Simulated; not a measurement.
# C₄H₁₀Ge: single points with varied inputs, part 2 of 2

Gaussian basis; the settings change from run to run.

## 8. CAM-B3LYP/aug-pcseg-2

Set apart from the defaults: D4 dispersion, the search for lower states set to full.

in.yaml reads:

```yaml
crystal:
  periodic: [false, false, false]
  atoms:
    - {symbol: C, position_ang: [-0.499015, 0.560369, 1.818744]}
    - {symbol: C, position_ang: [0.900497, 0.405882, 1.216972]}
    - {symbol: Ge, position_ang: [1.020057, -1.455654, 0.490392]}
    - {symbol: C, position_ang: [-0.062886, -1.211759, -1.179432]}
    - {symbol: C, position_ang: [-0.160890, 0.147823, -1.852043]}
    - {symbol: H, position_ang: [-0.714667, -0.216437, 2.560898]}
    - {symbol: H, position_ang: [-0.615525, 1.521220, 2.328352]}
    - {symbol: H, position_ang: [-1.278768, 0.502521, 1.053975]}
    - {symbol: H, position_ang: [1.658662, 0.541912, 1.991992]}
    - {symbol: H, position_ang: [1.070463, 1.162257, 0.445669]}
    - {symbol: H, position_ang: [0.276057, -1.978483, -1.884709]}
    - {symbol: H, position_ang: [-1.060432, -1.560293, -0.863475]}
    - {symbol: H, position_ang: [0.820504, 0.510381, -2.170462]}
    - {symbol: H, position_ang: [-0.795488, 0.116159, -2.743409]}
    - {symbol: H, position_ang: [-0.580571, 0.903404, -1.184163]}
basis:
  gaussian: {orbitals: aug-pcseg-2}
hamiltonian: {xc: {name: CAM-B3LYP}, dispersion: d4}
scf: {lower_state_search: full}
output: {forces: true}
```

On the command line:

```bash
$ dft run in.yaml --threads 2 --pin off --events-out ev --progress --plain --max-ram 32768MiB --backend cuda --devices 0, --max-vram 18GiB
```

Output:

```text
Functional definition: CAM-B3LYP
  name "CAM-B3LYP"
  cite "Yanai, Tew & Handy, Chem. Phys. Lett. 393, 51 (2004) doi:10.1016/j.cplett.2004.06.011"
  cite "Iikura, Tsuneda, Yanai & Hirao, J. Chem. Phys. 115, 3540 (2001) doi:10.1063/1.1383587"
  cite "Becke, Phys. Rev. A 38, 3098 (1988) doi:10.1103/PhysRevA.38.3098"
  cite "Lee, Yang & Parr, Phys. Rev. B 37, 785 (1988) doi:10.1103/PhysRevB.37.785"
  cite "Vosko, Wilk & Nusair, Can. J. Phys. 58, 1200 (1980) doi:10.1139/p80-159"
  parameter alpha = 0.19
  parameter beta = 0.46
  parameter omega = 0.33/bohr
  parameter ac = 0.81
  # Exact exchange under (alpha + beta erf(omega r))/r, Becke's under what is left of 1/r.
  exchange = (1 - alpha - beta)*b88_x + beta*b88_x_sr(omega) + alpha*exact_x + beta*exact_x_lr(omega)
  correlation = (1 - ac)*vwn5_c + ac*lyp_c
1891 factors; their error is unknown
894 factors; integrals over basis functions are off by at most 2.8e-5 eV
mean field evaluation 1: about -60816.6787 eV, gradient 8.1e1 eV
mean field evaluation 2: about -60811.4027 eV, gradient 9.1e1 eV
mean field evaluation 4: about -60831.9465 eV, gradient 2.5e0 eV
mean field evaluation 8: about -60831.9593 eV, gradient 6.1e-2 eV
mean field evaluation 16: about -60832.1163 eV, gradient 3.4e-4 eV
mean field -60832.11627878 eV, -2235.5390397559 hartree, gradient 5.3e-5 eV, S^2 0.000000; 0 other end points of the search recorded, 0 dependent functions left out
the calculation of the forces begins
reference -60832.11644943 eV, -2235.5390460272 hartree; 33, 33 occupied and 440, 440 virtual orbitals, 1891 factors
Total energy: -60832.40696003 eV, -2235.5497220947 hartree
Atom 0 at    -0.499015     0.560369     1.818744 Å, force    -0.149979     0.057178     0.073332 eV/Å
Atom 1 at     0.900497     0.405882     1.216972 Å, force     0.130543     0.023668    -0.019204 eV/Å
Atom 2 at     1.020057    -1.455654     0.490392 Å, force     0.003696     0.055081    -0.041781 eV/Å
Atom 3 at    -0.062886    -1.211759    -1.179432 Å, force    -0.055636    -0.208059     0.022338 eV/Å
Atom 4 at    -0.160890     0.147823    -1.852043 Å, force    -0.016947     0.153655    -0.072345 eV/Å
Atom 5 at    -0.714667    -0.216437     2.560898 Å, force     0.020622     0.078525    -0.069913 eV/Å
Atom 6 at    -0.615525     1.521220     2.328352 Å, force     0.006175    -0.102792    -0.052330 eV/Å
Atom 7 at    -1.278768     0.502521     1.053975 Å, force     0.078637     0.008722     0.078709 eV/Å
Atom 8 at     1.658662     0.541912     1.991992 Å, force    -0.081084    -0.004577    -0.079066 eV/Å
Atom 9 at     1.070463     1.162257     0.445669 Å, force    -0.015484    -0.087050     0.091345 eV/Å
Atom 10 at     0.276057    -1.978483    -1.884709 Å, force    -0.035929     0.090535     0.062200 eV/Å
Atom 11 at    -1.060432    -1.560293    -0.863475 Å, force     0.096779     0.045203    -0.041461 eV/Å
Atom 12 at     0.820504     0.510381    -2.170462 Å, force    -0.093496    -0.029998     0.029248 eV/Å
Atom 13 at    -0.795488     0.116159    -2.743409 Å, force     0.067096    -0.001351     0.091912 eV/Å
Atom 14 at    -0.580571     0.903404    -1.184163 Å, force     0.045006    -0.078741    -0.072986 eV/Å
Dipole moment:    -0.080868     0.179437    -0.078444 e Å
```

Wall time 32 s (1 × H100 (card shared with other runs) with 2 threads of AMD EPYC 7R13, shared host); peak host memory 1.2 GiB.

Largest force 0.217 eV/Å, dipole 1.02 D.

## 9. wB97X/def2-TZVP

Options: atoms shaken by 0.03 Å.

in.yaml reads:

```yaml
crystal:
  periodic: [false, false, false]
  atoms:
    - {symbol: C, position_ang: [-0.489547, 0.509897, 1.880870]}
    - {symbol: C, position_ang: [0.898819, 0.414252, 1.187734]}
    - {symbol: Ge, position_ang: [0.992460, -1.441055, 0.465601]}
    - {symbol: C, position_ang: [-0.020953, -1.231113, -1.210485]}
    - {symbol: C, position_ang: [-0.161982, 0.188233, -1.848762]}
    - {symbol: H, position_ang: [-0.677945, -0.232342, 2.568069]}
    - {symbol: H, position_ang: [-0.618745, 1.562764, 2.357541]}
    - {symbol: H, position_ang: [-1.224175, 0.472323, 1.042092]}
    - {symbol: H, position_ang: [1.651305, 0.559860, 1.974509]}
    - {symbol: H, position_ang: [1.024864, 1.173569, 0.445256]}
    - {symbol: H, position_ang: [0.282206, -2.027826, -1.848568]}
    - {symbol: H, position_ang: [-1.106386, -1.542359, -0.884421]}
    - {symbol: H, position_ang: [0.827861, 0.513356, -2.174512]}
    - {symbol: H, position_ang: [-0.814982, 0.108937, -2.752918]}
    - {symbol: H, position_ang: [-0.586470, 0.920921, -1.156448]}
basis:
  gaussian: {orbitals: def2-TZVP}
hamiltonian: {xc: {name: wB97X}}
output: {forces: true}
```

On the command line:

```bash
$ dft run in.yaml --threads 2 --pin off --events-out ev --progress --plain --max-ram 32768MiB --backend cpu
```

Output, shortened:

```text
Functional definition: wB97X
  name "wB97X"
  cite "Chai & Head-Gordon, J. Chem. Phys. 128, 084106 (2008) doi:10.1063/1.2834918"
  cite "Becke, J. Chem. Phys. 107, 8554 (1997) doi:10.1063/1.475007"
[...]
  # The coefficients of nought are those of the uniform gas.
[...]
      + exact_x_lr(omega)
[...]
      + integral(e_c_pw_opposite_spin*poly(b97_u_opposite, 1, cos1, cos2, cos3, cos4))
1549 factors; their error is unknown
426 factors; integrals over basis functions are off by at most 8.1e-6 eV
[...]
mean field -60829.82698639 eV, -2235.4549098123 hartree, gradient 6.5e-5 eV, S^2 0.000000; 0 other end points of the search recorded, 0 dependent functions left out
[...]
reference -60829.82695024 eV, -2235.4549084838 hartree; 33, 33 occupied and 199, 199 virtual orbitals, 1549 factors
Total energy: -60829.82695024 eV, -2235.4549084838 hartree
[...]
Atom 5 at    -0.677945    -0.232342     2.568069 Å, force    -0.438132    -1.712903     1.691787 eV/Å
Atom 6 at    -0.618745     1.562764     2.357541 Å, force     0.155697    -1.886653    -0.562026 eV/Å
Atom 7 at    -1.224175     0.472323     1.042092 Å, force    -0.026831    -0.090600     0.847928 eV/Å
Atom 8 at     1.651305     0.559860     1.974509 Å, force     0.110850    -0.074060    -0.332238 eV/Å
Atom 9 at     1.024864     1.173569     0.445256 Å, force    -0.026453     0.593961    -0.454213 eV/Å
Atom 10 at     0.282206    -2.027826    -1.848568 Å, force     0.269286    -0.402893    -0.970398 eV/Å
Atom 11 at    -1.106386    -1.542359    -0.884421 Å, force     1.743590     0.273460    -0.357393 eV/Å
Atom 12 at     0.827861     0.513356    -2.174512 Å, force    -0.098969     0.308166    -0.047155 eV/Å
Atom 13 at    -0.814982     0.108937    -2.752918 Å, force     0.456973     0.319362     0.640875 eV/Å
Atom 14 at    -0.586470     0.920921    -1.156448 Å, force     0.081386    -0.167976    -0.100791 eV/Å
Dipole moment:    -0.087061     0.189502    -0.116295 e Å
```

Wall time 21 s (2 threads of AMD EPYC 7R13, shared host); peak memory 0.93 GiB.

Largest force 4.731 eV/Å, dipole 1.15 D.

## 10. PBE0-DH/def2-TZVPD

Options: atoms shaken by 0.15 Å.

in.yaml reads:

```yaml
crystal:
  periodic: [false, false, false]
  atoms:
    - {symbol: C, position_ang: [-0.557747, 0.533286, 1.866336]}
    - {symbol: C, position_ang: [0.920789, 0.485482, 1.451207]}
    - {symbol: Ge, position_ang: [1.195422, -1.600602, 0.450837]}
    - {symbol: C, position_ang: [0.081141, -1.373492, -1.148308]}
    - {symbol: C, position_ang: [-0.086039, 0.267970, -1.641712]}
    - {symbol: H, position_ang: [-0.682524, -0.253488, 2.705704]}
    - {symbol: H, position_ang: [-0.750144, 1.628466, 2.748977]}
    - {symbol: H, position_ang: [-1.500316, 0.429781, 1.070968]}
    - {symbol: H, position_ang: [1.688897, 0.589014, 1.751536]}
    - {symbol: H, position_ang: [1.301460, 1.243012, 0.255392]}
    - {symbol: H, position_ang: [0.419715, -1.937446, -1.847028]}
    - {symbol: H, position_ang: [-1.017614, -1.714156, -0.619270]}
    - {symbol: H, position_ang: [0.851819, 0.630753, -2.194050]}
    - {symbol: H, position_ang: [-0.523870, 0.151485, -2.720311]}
    - {symbol: H, position_ang: [-0.707929, 0.946931, -1.121403]}
basis:
  gaussian: {orbitals: def2-TZVPD}
hamiltonian: {xc: {name: PBE0-DH}}
```

On the command line:

```bash
$ dft run in.yaml --threads 2 --pin off --events-out ev --progress --plain --max-ram 32768MiB --backend cuda --devices 0, --max-vram 18GiB
```

Output, shortened:

```text
Functional definition: PBE0-DH
  name "PBE0-DH"
  cite "Brémond & Adamo, J. Chem. Phys. 135, 024106 (2011) doi:10.1063/1.3604569"
  cite "Perdew, Burke & Ernzerhof, Phys. Rev. Lett. 77, 3865 (1996) doi:10.1103/PhysRevLett.77.3865"
[...]
2040 factors; integrals over basis functions are off by at most 9.3e-4 eV
[...]
mean field -60803.32009779 eV, -2234.4807996233 hartree, gradient 6.2e-6 eV, S^2 0.000000; 0 other end points of the search recorded, 0 dependent functions left out
13 core orbitals not correlated: weight in the atoms' cores, before any rotation towards them, 1.000 or more for the frozen orbitals, at most 0.000 for the correlated occupied ones
reference -60803.32012612 eV, -2234.4808006643 hartree; 20, 20 occupied and 259, 259 virtual orbitals, 2040 factors
second order -32.16674009 eV of doubles, -0.00000000 eV of singles
Total energy: -60807.34096863 eV, -2234.6285639012 hartree
```

Run time: 20 s. Hardware: 1 × H100 (card shared with other runs) with 2 threads of AMD EPYC 7R13, shared host; peak host memory 1.5 GiB.

## 11. The runs in one table

| level | charge | multiplicity | geometry | functions | energy (eV) | time |
| --- | --- | --- | --- | --- | --- | --- |
| r2SCAN50/aug-pcseg-2 | 0 | 1 | relaxed | 473 | -60826.120 | 35 s |
| CAM-B3LYP/def2-TZVPD | -1 | 2 | relaxed | 292 | -60831.533 | 25 s |
| wB97X-V/STO-3G | 0 | 1 | relaxed | 48 | -60120.539 | 7.5 s |
| wB97/6-31G* | 1 | 2 | relaxed | 115 | -60816.332 | 14 s |
| HSE06/def2-mTZVP | 0 | 1 | relaxed | 142 | -60817.021 | 11 s |
| revPBE0/cc-pVTZ | 0 | 1 | scaled, point charge | 303 | -60822.362 | 16 s |
| CAM-B3LYP/aug-pcseg-2 | 0 | 1 | relaxed | 473 | -60832.407 | 32 s |
| wB97X/def2-TZVP | 0 | 1 | shaken | 232 | -60829.827 | 21 s |
| PBE0-DH/def2-TZVPD | 0 | 1 | shaken | 292 | -60807.341 | 20 s |

## 12. Results

This closing draws on all 2 parts.

| quantity | value |
| --- | --- |
| runs | 9 |
| quickest | wB97X-V/STO-3G, 7.5 s |
| slowest | r2SCAN50/aug-pcseg-2, 35 s |
| spread of total energies, same state and geometry | 711.9 eV |
| dipole, same state and geometry | 0.34 to 1.14 D |

**Reading.** Run time spans a factor of 5, from wB97X-V/STO-3G to r2SCAN50/aug-pcseg-2. The jobs differ in tasks and options as well as level. The totals spread over 712 eV; they can't be compared across methods or bases. At the PBE0-D4/def2-TZVP geometry and in the same state, runs without warnings or point charges leave forces up to 2.82 eV/Å (wB97X-V/STO-3G), against 4.7 eV/Å where the atoms were moved. At that geometry and state the dipole changes by 238 % between the lowest and highest value.
